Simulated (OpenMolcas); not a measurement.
# Nb⁴⁺ among point charges: CASSCF and CASPT2 levels and susceptibility

Aim: the splitting of the states of Nb⁴⁺ in the field of 3 point charges, its lowest levels with spin-orbit coupling and its magnetic susceptibility.

Method: state-averaged CASSCF and CASPT2, spin-orbit coupling by RASSI with atomic mean-field integrals. Code: OpenMolcas 26.06.

### Step 1. The system

| Item | Value |
| --- | --- |
| Species | Nb⁴⁺ (niobium, Z = 41, 37 electrons) |
| Basis | ANO-RCC-VDZP [6s5p3d1f], 43 functions |
| Scalar Hamiltonian | DKH2, point nucleus |
| Inactive shells | 1s 2s 2p 3s 3p 3d 4s 4p |
| Active space | 1 electron in 5 orbitals (4d) |
| Some configurations of this space | 4d |
| Orbitals | optimised for each spin and parity, averaged over all roots |

Outer shells as boxes (Hund's rule):

4d
```
4d [↑ ][  ][  ][  ][  ]
```

The ion sits among 3 point charges of -2.5 e arranged as a planar triangle (D3h), 2.36 Å from the ion.

Each step is its own input file, run in one work folder so that later steps find the files of earlier ones. Labels, J, g values, rates, χT and fits are worked out afterwards by a script from the matrices that RASSI stores.

### Step 2. One- and two-electron integrals

a.inp reads:

```
&GATEWAY
Coord
1

Nb 0.0 0.0 0.0
Basis=ANO-RCC-VDZP
Group=NoSym
NoMove
AngMom=0.0 0.0 0.0
AMFI
XField
3 Angstrom 0
2.360000 0.000000 0.000000 -2.500000
-1.180000 2.043820 0.000000 -2.500000
-1.180000 -2.043820 0.000000 -2.500000
&SEWARD
```

On the command line:

```
OMP_NUM_THREADS=1 MOLCAS_MEM=1689 MOLCAS_PROJECT=a pymolcas a.inp > a.log
```

The program printed:

```text
Basis set label: NB.ANO-RCC...6S5P3D1F.

      Electronic valence basis set:
      ------------------
      Associated Effective Charge  41.000000 au
      Associated Actual Charge     41.000000 au
      Nuclear Model: Point charge

      Shell  nPrim  nBasis  Cartesian Spherical Contaminant
         s      21       6        X
         p      18       5        X
         d      13       3                 X
         f       6       1                 X
                  Relativistic Douglas-Kroll-Hess integrals:
                    - DKH order of Hamiltonian: 2
                    - DKH order of Properties : 0
                  Atomic mean-field integrals
```

### Step 3. CASSCF: doublets, 5 roots

a.inp reads:

```
&RASSCF
FileOrb=start.orb
Symmetry=1
Spin=2
nActEl=1 0 0
Inactive=18
Ras2=5
CIRoot=5 5 1
SDav=5
CIMx=300
Iter=120 100
PrWF=0.3
OrbListing=Nothing
MaxOrb=0
>>> COPY $Project.JobIph JOB001
```

start.orb holds the contracted functions of the basis, ordered by shell, or the orbitals of the step before.

The program printed, shortened:

```text
[...]
      Number of active orbitals                  5
[...]
      Spin quantum number                      0.5
[...]
      Active orbitals                            5
[...]
      Number of CSFs                             5
      Number of root(s) required                 5
[...]
      Convergence after  7 iterations
[...]
      Natural orbitals and occupation numbers for root  1
      sym 1:   0.000000   0.000000   1.000000   0.000000   0.000000
      Natural orbitals and occupation numbers for root  2
      sym 1:  -0.000000   1.000000   0.000000  -0.000000   0.000000
      Natural orbitals and occupation numbers for root  3
      sym 1:   0.000000   0.000000   0.000000   1.000000   0.000000
::    RASSCF root number  1 Total energy:  -3820.62441144
::    RASSCF root number  2 Total energy:  -3820.60818758
::    RASSCF root number  3 Total energy:  -3820.60818758
::    RASSCF root number  4 Total energy:  -3820.55253684
::    RASSCF root number  5 Total energy:  -3820.55253684
```

### Step 4. RASSI: spin-orbit coupling between the states

a.inp reads:

```
&RASSI
NrOfJobIphs=1 5
1 2 3 4 5
IphNames
JOB001
EJob
SpinOrbit
DIPRint=1.0
SOCoupling=1000.0
Subsets=2
Property=9
'ANGMOM' 1 'ANGMOM' 2 'ANGMOM' 3 'MLTPL  1' 1 'MLTPL  1' 2 'MLTPL  1' 3
'AMFI' 1 'AMFI' 2 'AMFI' 3
SOProperty=3
'ANGMOM' 1 'ANGMOM' 2 'ANGMOM' 3
```

The program printed, shortened:

```text
SPIN-FREE ENERGIES:
  (Shifted by EMIN (a.u.) =      -3820.6244114414)
 SF State       Relative EMIN(au)   Rel lowest level(eV)    D:o, cm**(-1)      L_eff
     1             0.0000000000        0.0000000000              0.0000         2.0
     2             0.0162238639        0.4414738271           3560.7265         2.0
     3             0.0162238639        0.4414738271           3560.7265         2.0
     4             0.0718745990        1.9558074737          15774.6511         2.0
     5             0.0718745997        1.9558074925          15774.6513         2.0
     Dipole printing threshold changed to   1.00000000E+00
[...]
Eigenvalues of complex Hamiltonian:
   -----------------------------------
  (Shifted by EMIN (a.u.) =      -3820.6244114414)
 SO State       Relative EMIN(au)   Rel lowest level(eV)    D:o, cm**(-1)     J-value
     1            -0.0009562819        0.0000000000              0.0000         1.8
     2            -0.0009562819        0.0000000000              0.0000         1.8
     3             0.0155592875        0.4494115394           3624.7485         2.1
     4             0.0155592875        0.4494115394           3624.7485         2.1
     5             0.0176278376        0.5056996538           4078.7428         1.8
     6             0.0176278376        0.5056996538           4078.7428         1.8
     7             0.0687391818        1.8965101833          15296.3862         1.2
     8             0.0687391818        1.8965101833          15296.3862         1.2
     9             0.0752269014        2.0730500267          16720.2761         1.2
    10             0.0752269014        2.0730500267          16720.2761         1.2
Weights of the five most important spin-orbit-free states for each spin-orbit state.
[...]
```

These steps: 1.4 s of run time, 1 thread of Arm Neoverse V2, shared host.

States without spin-orbit coupling:

| state | degeneracy | E (cm-1) | free-ion L (%) |
| --- | --- | --- | --- |
| 2A1 | 1 | 0 | D (100) |
| 2E | 2 | 3561 | D (100) |
| 2E | 2 | 15775 | D (100) |

With spin-orbit coupling:

```tsv
E (cm-1)	Degeneracy	Label	2S+1	g
0.0	2	E1/2	2	0.76 0.76 1.89
3625	2	E1/2	2	0.11 1.24 1.24
4079	2	E3/2	2	0.00 0.00 3.99
15296	2	E3/2	2	0.00 0.00 1.98
16720	2	E1/2	2	0.00 0.00 5.98
```

Labels of spin-orbit levels are those of the rotation subgroup (D3 for D3h). Principal g values are given for doublets only; a zero marks a field direction without first-order Zeeman splitting.

Powder χT (cm³ K/mol): 0.15 at 2 K, 0.15 at 5 K, 0.15 at 10 K, 0.15 at 20 K, 0.16 at 50 K, 0.17 at 100 K, 0.18 at 150 K, 0.20 at 200 K, 0.21 at 250 K, 0.22 at 300 K.

Orbitals of the lowest block (energies include the constant potential of the surroundings):

```csv
shell,space,energy (hartree),mean occupation,⟨r²⟩ (bohr²)
1s,inactive,-701.3097,2.000,0.00172
2s,inactive,-100.8970,2.000,0.0292
2p,inactive,-89.9127,6.000,0.0231
3s,inactive,-18.0664,2.000,0.222
3p,inactive,-14.3661,6.000,0.228
3d,inactive,-8.2953,10.000,0.224
4s,inactive,-2.6582,2.000,1.50
4p,inactive,-1.5439,6.000,1.80
4d,RAS2,,1.000,3.26
```

### Step 5. CASPT2: IPEA 0.25, imaginary shift 0.1 (closed shells correlated: 4s 4p)

a.inp reads:

```
>>> COPY JOB001 $Project.JobIph
&CASPT2
Multistate=5 1 2 3 4 5
NoMult
Frozen=14
IPEA=0.25
Imaginary=0.1
MaxIter=60
WThr=0.0 0.3 0.05
PrWF=0.5
NoMix
```

The program printed:

```text
Orbital specifications:
      -----------------------

      Symmetry species                           1
                                                 a
      Frozen orbitals                           14
      Inactive orbitals                          4
      Active orbitals                            5
      Secondary orbitals                        20
      Deleted orbitals                           0
      Number of basis functions                 43
Type of calculation                        SS-CASPT2
      Fock operator                              state-specific
      IPEA shift                                 0.25
      Real shift                                 0.00
      Imaginary shift                            0.10
      The input orbitals will be transformed to quasi-canonical
Reference energy:       -3820.6244114414
      E2 (Non-variational):      -0.1503911747
      Shift correction:          -0.0000870157
      E2 (Variational):          -0.1504781903
      Total energy:           -3820.7748896317
      Residual norm:              0.0000001062
      Reference weight:           0.96600
      Contributions to the CASPT2 correlation energy
      Active & Virtual Only:          0.0000000002
      One Inactive Excited:          -0.0321373568
      Two Inactive Excited:          -0.1182538181
Reference energy:       -3820.6081875775
      E2 (Non-variational):      -0.1498731701
      Shift correction:          -0.0000864143
      E2 (Variational):          -0.1499595844
      Total energy:           -3820.7581471619
      Residual norm:              0.0000001711
      Reference weight:           0.96617
      Contributions to the CASPT2 correlation energy
      Active & Virtual Only:         -0.0000000001
      One Inactive Excited:          -0.0322161565
      Two Inactive Excited:          -0.1176570136
::    CASPT2 Root  1     Total energy:  -3820.77488963
::    CASPT2 Root  2     Total energy:  -3820.75814716
::    CASPT2 Root  3     Total energy:  -3820.75814772
::    CASPT2 Root  4     Total energy:  -3820.70276276
::    CASPT2 Root  5     Total energy:  -3820.70334442
```

Time for this run: 0.52 s (1 thread of Arm Neoverse V2, shared host).

SS-CASPT2: lowest energy less the reference's lowest, -0.1505 hartree; reference weights 0.966.

States without spin-orbit coupling:

| state | degeneracy | E (cm-1) | free-ion L (%) |
| --- | --- | --- | --- |
| 2A1 | 1 | 0 | D (100) |
| 2E | 2 | 3674 | D (100) |
| 2E | 2 | 15766 | D (100) |

With spin-orbit coupling:

| E (cm-1) | Degeneracy | Label | 2S+1 | g |
| --- | --- | --- | --- | --- |
| 0 | 2 | E1/2 | 2 | 0.80 0.80 1.89 |
| 3730 | 2 | E1/2 | 2 | 0.11 1.21 1.21 |
| 4190 | 2 | E3/2 | 2 | 0.00 0.00 3.99 |
| 15280 | 2 | E3/2 | 2 | 0.00 0.00 1.98 |
| 16710 | 2 | E1/2 | 2 | 0.00 0.00 5.98 |

Powder χT (cm³ K/mol): 0.15 at 2 K, 0.15 at 5 K, 0.15 at 10 K, 0.16 at 20 K, 0.16 at 50 K, 0.18 at 100 K, 0.19 at 150 K, 0.20 at 200 K, 0.21 at 250 K, 0.22 at 300 K.

### Step 6. The methods side by side

A. CASSCF
B. SS-CASPT2, IPEA 0.25, imaginary shift 0.1 (closed shells correlated: 4s 4p)

```
method  ground state  first state of that spin (cm-1)  first gap with spin-orbit (cm-1)  χT at 300 K
     A           2A1                          2E 3561                            3624.7         0.22
     B           2A1                          2E 3674                            3725.7         0.22
```

### Step 7. Summary of results

| quantity | value |
| --- | --- |
| method | SS-CASPT2, IPEA 0.25, imaginary shift 0.1 (closed shells correlated: 4s 4p) |
| spin-free ground state | 2A1, 1-fold in its orbital part |
| first state of the same spin within the active space | 2E at 3670 cm⁻¹ |
| lowest level | 2-fold E1/2, g = 0.80, 0.80, 1.89 |
| next level | 3725.7 cm⁻¹ |
| χT at 300 K | 0.22 cm³ K/mol |
| effective moment at 300 K | 1.33 μB |

Cost by method:

| method | time of its own steps | time with the reference |
| --- | --- | --- |
| A. CASSCF | 1.4 s | 1.4 s |
| B. SS-CASPT2, IPEA 0.25, imaginary shift 0.1, +4s 4p | 0.52 s | 1.9 s |

Times are of one thread on a shared host.

The spin-free ground state (2A1) comes to 100 % from free-ion D terms and keeps the highest spin of the shell. χT at 300 K is 0.22, against 0.38 cm³ K/mol for the spin alone, so orbital moment lowers it. CASPT2 does not keep the components of a term degenerate, and the means are used. The field of point charges can differ much from that of real complexes. This is an electrostatic model: the charges have no orbitals.
